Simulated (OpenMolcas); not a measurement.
# B98/ANO-RCC-VDZ (DKH2, Cholesky decomposition, electric field -0.01 a.u., field axis z) run of SiI2 (SMILES I[Si]I), part 2 of 2

OpenMolcas 26.06. Earlier steps stand in the parts before.

**3. The distorted shape**

Contents of job.inp:

```
* I2Si Kohn-Sham DFT

&GATEWAY
  Coord
  3
  angstrom
  Si      -0.019197       0.050239      -0.820013
  I        2.097643       0.089529       0.371574
  I       -2.071385      -0.028366       0.532758
  Basis=ANO-RCC-VDZ
  Group=NoSym

&SEWARD
  High

&FFPT
  Dipole
  Z 0.01

&SCF
  KSDFT=HYB_GGA_XC_SB98_2C
  PrOrbitals=1 1
```

Launch:

```console
$ export MOLCAS_MEM=1860
$ pymolcas job.inp > job.log
```

What it wrote:

```text
--- Start Module: gateway ---

                                              &GATEWAY

                       available to each process: 1.9 GB of memory, 1 thread

++    Symmetry information:
      ---------------------

                    Character Table for C1

                             E
                    a        1  x, y, xy, Rz, z, xz, Ry, yz, Rx, I
--

++    Basis set information:
      ----------------------

      Basis set label: SI.ANO-RCC...4S3P.

      Electronic valence basis set:
      ------------------
      Associated Effective Charge  14.000000 au
      Associated Actual Charge     14.000000 au
      Nuclear Model: Point charge

      Shell  nPrim  nBasis  Cartesian Spherical Contaminant
         s      17       4        X
         p      12       3        X

      Basis set label: I.ANO-RCC...6S5P2D.

      Electronic valence basis set:
      ------------------
      Associated Effective Charge  53.000000 au
      Associated Actual Charge     53.000000 au
      Nuclear Model: Point charge

      Shell  nPrim  nBasis  Cartesian Spherical Contaminant
         s      22       6        X
         p      19       5        X
         d      13       2                 X
--

++    Molecular structure info:
      -------------------------

                    ************************************************
                    **** Cartesian Coordinates / bohr, angstrom ****
                    ************************************************

     Center  Label                x              y              z                     x              y              z
        1      SI1             -0.036277       0.094938      -1.549600             -0.019197       0.050239      -0.820013
        2      I2               3.963971       0.169185       0.702173              2.097643       0.089529       0.371574
        3      I3              -3.914350      -0.053604       1.006767             -2.071385      -0.028366       0.532758

                    ***************************************
                    *    InterNuclear Distances / bohr    *
                    ***************************************

               1 SI1           2 I2            3 I3
    1 SI1      0.000000
    2 I2       4.591076        0.000000
    3 I3       4.647206        7.887354        0.000000

                    *******************************************
                    *    InterNuclear Distances / angstrom    *
                    *******************************************

               1 SI1           2 I2            3 I3
    1 SI1      0.000000
    2 I2       2.429493        0.000000
    3 I3       2.459196        4.173808        0.000000
--

            Nuclear Potential Energy            677.42341084 au

--- Stop Module: gateway /rc=_RC_ALL_IS_WELL_ ---

--- Start Module: seward ---

                                              &SEWARD

                       available to each process: 1.9 GB of memory, 1 thread

               SEWARD will generate:
                  Multipole Moment integrals up to order  2
                  Kinetic Energy integrals
                  Nuclear Attraction integrals (point charge)
                  One-Electron Hamiltonian integrals
                  Velocity integrals
                  Relativistic Douglas-Kroll-Hess integrals:
                    - Parametrization         : EXP
                    - DKH order of Hamiltonian: 2
                    - DKH order of Properties : 0
                         - multipole moment operators
                         - electric potential operators
                         - contact operators
                  Orbital angular momentum around (  0.0187   0.0615   0.6158 )
                  Velocity quadrupole around (  0.0187   0.0615   0.6158 )
                  Atomic mean-field integrals
                  Cholesky decomposed two-electron repulsion integrals
                   - CD Threshold:   1.00E-08

                   Integrals are discarded if absolute value <: 1.00E-40
                   Integral cutoff threshold is set to       <: 1.00E-40

            Nuclear Potential Energy            677.42341084 au

      Basis set specifications :
      Symmetry species         a
      Basis functions           75

--- Stop Module: seward /rc=_RC_ALL_IS_WELL_ ---
--- Module seward spent 28 seconds ---

--- Start Module: ffpt ---

                                               &FFPT

                       available to each process: 1.9 GB of memory, 1 thread

      Header of the ONEINT file:
      --------------------------

      Cartesian coordinates in angstrom:
      -----------------------------------------------------
      No.  Label        X            Y            Z
      -----------------------------------------------------
       1   SI1       -0.01919700   0.05023900  -0.82001300
       2   I2         2.09764300   0.08952900   0.37157400
       3   I3        -2.07138500  -0.02836600   0.53275800
      -----------------------------------------------------
      Nuclear repulsion energy =  677.42341084

      The following tasks will be executed:
      -------------------------------------

      FFPT    DIPO    COMP    COMP0   Z= 0.010000

--- Stop Module: ffpt /rc=_RC_ALL_IS_WELL_ ---

--- Start Module: scf ---

                                                &SCF

                       available to each process: 1.9 GB of memory, 1 thread

++    Input section:
      --------------

      Header of the integral files:

      Cartesian coordinates in angstrom:
      -----------------------------------------------------
      No.  Label        X            Y            Z
      -----------------------------------------------------
       1   SI1       -0.01919700   0.05023900  -0.82001300
       2   I2         2.09764300   0.08952900   0.37157400
       3   I3        -2.07138500  -0.02836600   0.53275800
      -----------------------------------------------------
      Nuclear repulsion energy =  677.37326487
--

++    Orbital specifications:
      -----------------------

      Symmetry species               1
                                     a
      Frozen orbitals                0
      Occupied orbitals             60
      Secondary orbitals            15
      Deleted orbitals               0
      Total number of orbitals      75
      Number of basis functions     75
--

      Molecular charge                           0.000

      Numerical integration parameters
      --------------------------------
      Radial quadrature type:                         MHL
      Size of radial grid:                            75
      Lebedev angular grid:                           29
      Angular grid pruned with the crowding factor:  3.00E+00
                                 and fading factor:  6.00E+00
      Screening threshold for integral computation:   1.00E-11
      Radial quadrature accuracy:                     1.00E-25
      Maximum batch size:                             128
      AO values are stored on disk
      The same grid will be used for all iterations.

      DFT functional specifications
      -----------------------------
      Using Libxc version: 6.2.2
      Please cite the following reference:
      S. Lehtola, C. Steigemann, M. J.T. Oliveira, and M. A.L. Marques.,  SoftwareX 7, 1–5 (2018) doi:10.1016/j.softx.2017.11.002

      * SB98 (2c)

++    Optimization specifications:
      ----------------------------

      SCF Algorithm: LK-Cholesky
      LK screening threshold:                     4.50E-02
      Local-Exchange (LK) algorithm.
       - the density matrix is decomposed
      The actual AO density is used
      Number of density matrices in core                 5
      Maximum number of NDDO SCF iterations            400
      Maximum number of HF SCF iterations              400
      Threshold for SCF energy change             1.00E-09
      Threshold for density matrix                1.00E-04
      Threshold for Fock matrix                   1.50E-04
      Threshold for linear dependence             1.00E-09
      Threshold at which DIIS is turned on        1.50E-01
      Maximum depth in the DIIS procedure                5
      Maximum depth in the BFGS Hessian update          30
      Threshold at which QNR/C2DIIS is turned on  7.50E-02
      Threshold for Norm(delta) (QNR/C2DIIS)      1.00E-03
      All orbitals punched on: SCFORB
--

      Input vectors read from INPORB
      Orbital file label: *Guess orbitals

++ Convergence information
                                   [...]      iterations: Energy and convergence statistics

Iter     Tot. [...]      One-elec.       Two-elec.     Energy      Max Dij or  Max Fij      DNorm      TNorm      AccCon     Time
         Energy          Energy          Energy        Change      Delta Norm                                                in Sec.

 The total and one-electron energies are shifted by a value of     14000. a.u.

   1  -518.027487486 -7554.664110380  6359.263358020   0.00E+00    5.45E-01*   9.12E-02*    1.56E+01   9.65E+02   None         0.
   2  -518.105288962 -7572.707462798  6377.228908961  -7.78E-02*   2.93E-01*   3.70E-02*    1.58E+01   9.66E+02   EDIIS        0.
   3  -518.085701606 -7556.554134187  6361.095167706   1.96E-02*   6.97E-02*   2.22E-02*    1.58E+01   9.65E+02   EDIIS        0.
   4  -518.126697624 -7563.133228489  6367.633265991  -4.10E-02*   3.12E-02*   6.64E-03*    1.58E+01   9.65E+02   c2DIIS       0.
   5  -518.126972106 -7564.908085736  6369.407848756  -2.74E-04*   2.74E-02*   4.03E-03*    1.58E+01   9.65E+02   QNRc2DIIS    0.
   6  -518.126856895 -7564.631546215  6369.131424446   1.15E-04*   1.63E-02*   5.65E-03*    1.58E+01   9.65E+02   QNRc2DIIS    0.
   7  -518.127194653 -7564.286177701  6368.785718173  -3.38E-04*   2.33E-03*   7.84E-04*    1.58E+01   9.65E+02   QNRc2DIIS    0.
   8  -518.127204297 -7564.511755259  6369.011286087  -9.64E-06*   1.53E-04    2.67E-05     1.58E+01   9.65E+02   QNRc2DIIS    0.
   9  -518.127204313 -7564.507572622  6369.007103434  -1.58E-08*   6.21E-05    1.66E-05     1.58E+01   9.65E+02   QNRc2DIIS    0.
  10  -518.127204318 -7564.506865628  6369.006396436  -4.78E-09*   8.70E-06    1.64E-06     1.58E+01   9.65E+02   QNRc2DIIS    0.
  11  -518.127204318 -7564.507028736  6369.006559544  -3.64E-11    1.26E-06    2.99E-07     1.58E+01   9.65E+02   QNRc2DIIS    0.

       Convergence after  11 Iterations
--

 *****************************************************************************************************************************
 *                                             SCF/KS-DFT Program, Final results                                             *
 *                                                       Final Results                                                       *
 *****************************************************************************************************************************

::    Total KS-DFT energy                          -14518.1272043180
      One-electron energy                          -21564.5070287363
      Two-electron energy                            6369.0065595440
      Nuclear repulsion energy                        677.3732648743
      Kinetic energy (interpolated)                 17008.0728089955
      Virial theorem                                    0.8536021316
      Total spin, S(S+1)                                0.0000000000
      Total spin, S                                     0.0000000000
      Max non-diagonal density matrix element           0.0000010811
      Max non-diagonal Fock matrix element              0.0000000573

      All orbitals with orbital energies smaller than  E(LUMO)+0.5 are printed

++    Molecular orbitals:
      -------------------

      Title: RKS-DFT orbitals

      Molecular orbitals for symmetry species 1: a

          Some orbital energies have been scaled by powers of 10, the power is written right after the orbital index

          Orbital            1 (1)     2 (1)     3         4         5         6         7         8         9        10
          Energy         -121.2067 -121.2065 -188.1954 -188.1932 -169.0842 -169.0836 -169.0832 -169.0821 -169.0815 -169.0811
          Occ. No.          2.0000    2.0000    2.0000    2.0000    2.0000    2.0000    2.0000    2.0000    2.0000    2.0000

          Orbital           11        12        13        14        15        16        17        18        19        20
          Energy          -66.4068  -38.3343  -38.3319  -32.0849  -32.0827  -32.0825  -32.0815  -32.0803  -32.0792  -22.6409
          Occ. No.          2.0000    2.0000    2.0000    2.0000    2.0000    2.0000    2.0000    2.0000    2.0000    2.0000

          Orbital           21        22        23        24        25        26        27        28        29        30
          Energy          -22.6405  -22.6397  -22.6385  -22.6382  -22.6382  -22.6381  -22.6374  -22.6358  -22.6357   -6.8630
          Occ. No.          2.0000    2.0000    2.0000    2.0000    2.0000    2.0000    2.0000    2.0000    2.0000    2.0000

          Orbital           31        32        33        34        35        36        37        38        39        40
          Energy           -6.8602   -5.4183   -4.8823   -4.8794   -4.8744   -4.8715   -4.8713   -4.8685   -3.7389   -3.7383
          Occ. No.          2.0000    2.0000    2.0000    2.0000    2.0000    2.0000    2.0000    2.0000    2.0000    2.0000

          Orbital           41        42        43        44        45        46        47        48        49        50
          Energy           -3.7349   -1.9501   -1.9474   -1.9470   -1.9448   -1.9443   -1.9418   -1.9375   -1.9373   -1.9346
          Occ. No.          2.0000    2.0000    2.0000    2.0000    2.0000    2.0000    2.0000    2.0000    2.0000    2.0000

          Orbital           51        52        53        54        55        56        57        58        59        60
          Energy           -1.9344   -0.7475   -0.7222   -0.5045   -0.3716   -0.3242   -0.3225   -0.2966   -0.2885   -0.2462
          Occ. No.          2.0000    2.0000    2.0000    2.0000    2.0000    2.0000    2.0000    2.0000    2.0000    2.0000

          Orbital           61        62        63        64        65        66        67        68        69        70
          Energy           -0.1254   -0.0596   -0.0043    0.1335    0.2345    0.2471    0.2479    0.3269    0.3351    0.3511
          Occ. No.          0.0000    0.0000    0.0000    0.0000    0.0000    0.0000    0.0000    0.0000    0.0000    0.0000

          Orbital           71
          Energy            0.3713
          Occ. No.          0.0000

--

++    Molecular charges:
      ------------------

      Mulliken charges per centre and basis function type
      ---------------------------------------------------

                SI1     I2      I3
      1s       2.0000  2.0000  2.0000
      2s       1.9991  2.0000  2.0000
      2px      2.0001  2.0000  2.0000
      2pz      2.0000  2.0000  2.0000
      2py      1.9999  2.0000  2.0000
      3s       2.0106  2.0002  2.0002
      3px      0.5084  2.0000  2.0000
      3pz      0.7180  2.0000  2.0000
      3py      0.3705  2.0000  2.0000
      4s      -0.0212  2.0003  2.0002
      3d2+     0.0000  2.0000  2.0000
      3d1+     0.0000  2.0000  2.0000
      3d0      0.0000  2.0000  2.0000
      3d1-     0.0000  2.0000  2.0000
      3d2-     0.0000  2.0000  2.0000
      4px      0.0170  1.9999  1.9999
      4pz      0.0057  2.0000  2.0000
      4py     -0.0089  2.0000  2.0000
      5s       0.0000  1.9929  1.9918
      4d2+     0.0000  1.9999  1.9999
      4d1+     0.0000  1.9998  1.9998
      4d0      0.0000  2.0000  2.0000
      4d1-     0.0000  2.0000  2.0000
      4d2-     0.0000  2.0000  2.0000
      5px      0.0000  1.5339  1.5669
      5pz      0.0000  1.8752  1.8581
      5py      0.0000  1.8169  1.8254
      6s       0.0000 -0.0044 -0.0041
      6px      0.0000 -0.0149 -0.0138
      6pz      0.0000 -0.0090 -0.0102
      6py      0.0000 -0.0021 -0.0019
      Total   13.5993 53.1885 53.2122

      N-E      0.4007 -0.1885 -0.2122

      Total electronic charge=  120.000000

      Total            charge=   -0.000000
--

++    Static properties:
      ------------------

      LoProp Charges per center

                   SI1      I2       I3
      Nuclear     14.0000  53.0000  53.0000
      Electronic -13.8008 -53.0853 -53.1139

      Total        0.1992  -0.0853  -0.1139
--

++    Natural Bond Order analysis
      ---------------------------
      Based on LoProp computed density
      -------------------------------------------------------------------------------------
      Atom A       Atom B       Bond Order
      -------------------------------------------------------------------------------------
      NBO located      0.905 non-bonded electrons on atom SI1
      NBO located      0.995 non-bonded electrons on atom SI1
      NBO located      0.999 non-bonded electrons on atom SI1
      NBO located      0.999 non-bonded electrons on atom SI1
      NBO located      1.000 non-bonded electrons on atom SI1
      NBO located      1.000 non-bonded electrons on atom SI1
      NBO located      0.943 non-bonded electrons on atom I2
      NBO located      0.983 non-bonded electrons on atom I2
      NBO located      0.999 non-bonded electrons on atom I2
      NBO located      0.999 non-bonded electrons on atom I2
      NBO located      1.000 non-bonded electrons on atom I2
      NBO located      1.000 non-bonded electrons on atom I2
      NBO located      1.000 non-bonded electrons on atom I2
      NBO located      1.000 non-bonded electrons on atom I2
      NBO located      1.000 non-bonded electrons on atom I2
      NBO located      1.000 non-bonded electrons on atom I2
      NBO located      1.000 non-bonded electrons on atom I2
      NBO located      1.000 non-bonded electrons on atom I2
      NBO located      1.000 non-bonded electrons on atom I2
      NBO located      1.000 non-bonded electrons on atom I2
      NBO located      1.000 non-bonded electrons on atom I2
      NBO located      1.000 non-bonded electrons on atom I2
      NBO located      1.000 non-bonded electrons on atom I2
      NBO located      1.000 non-bonded electrons on atom I2
      NBO located      1.000 non-bonded electrons on atom I2
      NBO located      1.000 non-bonded electrons on atom I2
      NBO located      1.000 non-bonded electrons on atom I2
      NBO located      1.000 non-bonded electrons on atom I2
      NBO located      1.000 non-bonded electrons on atom I2
      NBO located      1.000 non-bonded electrons on atom I2
      NBO located      1.000 non-bonded electrons on atom I2
      NBO located      0.946 non-bonded electrons on atom I3
      NBO located      0.984 non-bonded electrons on atom I3
      NBO located      0.999 non-bonded electrons on atom I3
      NBO located      1.000 non-bonded electrons on atom I3
      NBO located      1.000 non-bonded electrons on atom I3
      NBO located      1.000 non-bonded electrons on atom I3
      NBO located      1.000 non-bonded electrons on atom I3
      NBO located      1.000 non-bonded electrons on atom I3
      NBO located      1.000 non-bonded electrons on atom I3
      NBO located      1.000 non-bonded electrons on atom I3
      NBO located      1.000 non-bonded electrons on atom I3
      NBO located      1.000 non-bonded electrons on atom I3
      NBO located      1.000 non-bonded electrons on atom I3
      NBO located      1.000 non-bonded electrons on atom I3
      NBO located      1.000 non-bonded electrons on atom I3
      NBO located      1.000 non-bonded electrons on atom I3
      NBO located      1.000 non-bonded electrons on atom I3
      NBO located      1.000 non-bonded electrons on atom I3
      NBO located      1.000 non-bonded electrons on atom I3
      NBO located      1.000 non-bonded electrons on atom I3
      NBO located      1.000 non-bonded electrons on atom I3
      NBO located      1.000 non-bonded electrons on atom I3
      NBO located      1.000 non-bonded electrons on atom I3
      NBO located      1.000 non-bonded electrons on atom I3
      NBO located      1.000 non-bonded electrons on atom I3
      The remaining    4.251 electrons are to be considered as diffuse
--

++    Molecular properties:
      ---------------------

      Charge (e):
                      =   -0.0000
      Dipole Moment (debye):
      Origin of the operator (angstrom)=    0.0099    0.0325    0.3259
                   X=  2.2449E-01               Y=  2.7646E-02               Z= -2.1053E+00           Total=  2.1174E+00
      Quadrupole Moment (debye*angstrom):
      Origin of the operator (angstrom)=    0.0099    0.0325    0.3259
                  XX= -7.7432E+01              XY= -2.6900E-01              XZ=  2.5479E-01              YY= -6.7852E+01
                  YZ=  5.1731E-02              ZZ= -7.0022E+01
      In traceless form (debye*angstrom)
                  XX= -8.4948E+00              XY= -4.0350E-01              XZ=  3.8219E-01              YY=  5.8745E+00
                  YZ=  7.7597E-02              ZZ=  2.6203E+00
--

--- Stop Module: scf /rc=_RC_ALL_IS_WELL_ ---
--- Module scf spent 4 seconds ---

.##################.
.# Happy landing! #.
.##################.

    Timing: Wall=33.10 User=29.62 System=3.46
```

It took 34 s on 1 thread of Arm Neoverse V1, shared host; peak memory 0.21 GiB.

**4. Summary of results**

The summary covers parts 1 to 2.

Level: B98/ANO-RCC-VDZ (DKH2, Cholesky decomposition, electric field -0.01 a.u., field axis z).

| quantity | value |
| --- | --- |
| first shape: total energy | -14518.13989 Eh |
| first shape: dipole moment | 3.08 D |
| first shape: HOMO–LUMO gap | 3.59 eV |
| distorted shape: total energy | -14518.12720 Eh |
| distorted shape: dipole moment | 2.12 D |
| distorted shape: HOMO–LUMO gap | 3.28 eV |
| energy change with the atoms displaced | 0.345 eV |

In words: With the atoms displaced the energy rises by 0.35 eV (33.3 kJ/mol). The first shape isn't relaxed at this level, so the change isn't measured from a minimum. Mulliken charges (distorted shape) run from -0.21 on I3 to +0.40 on Si1.
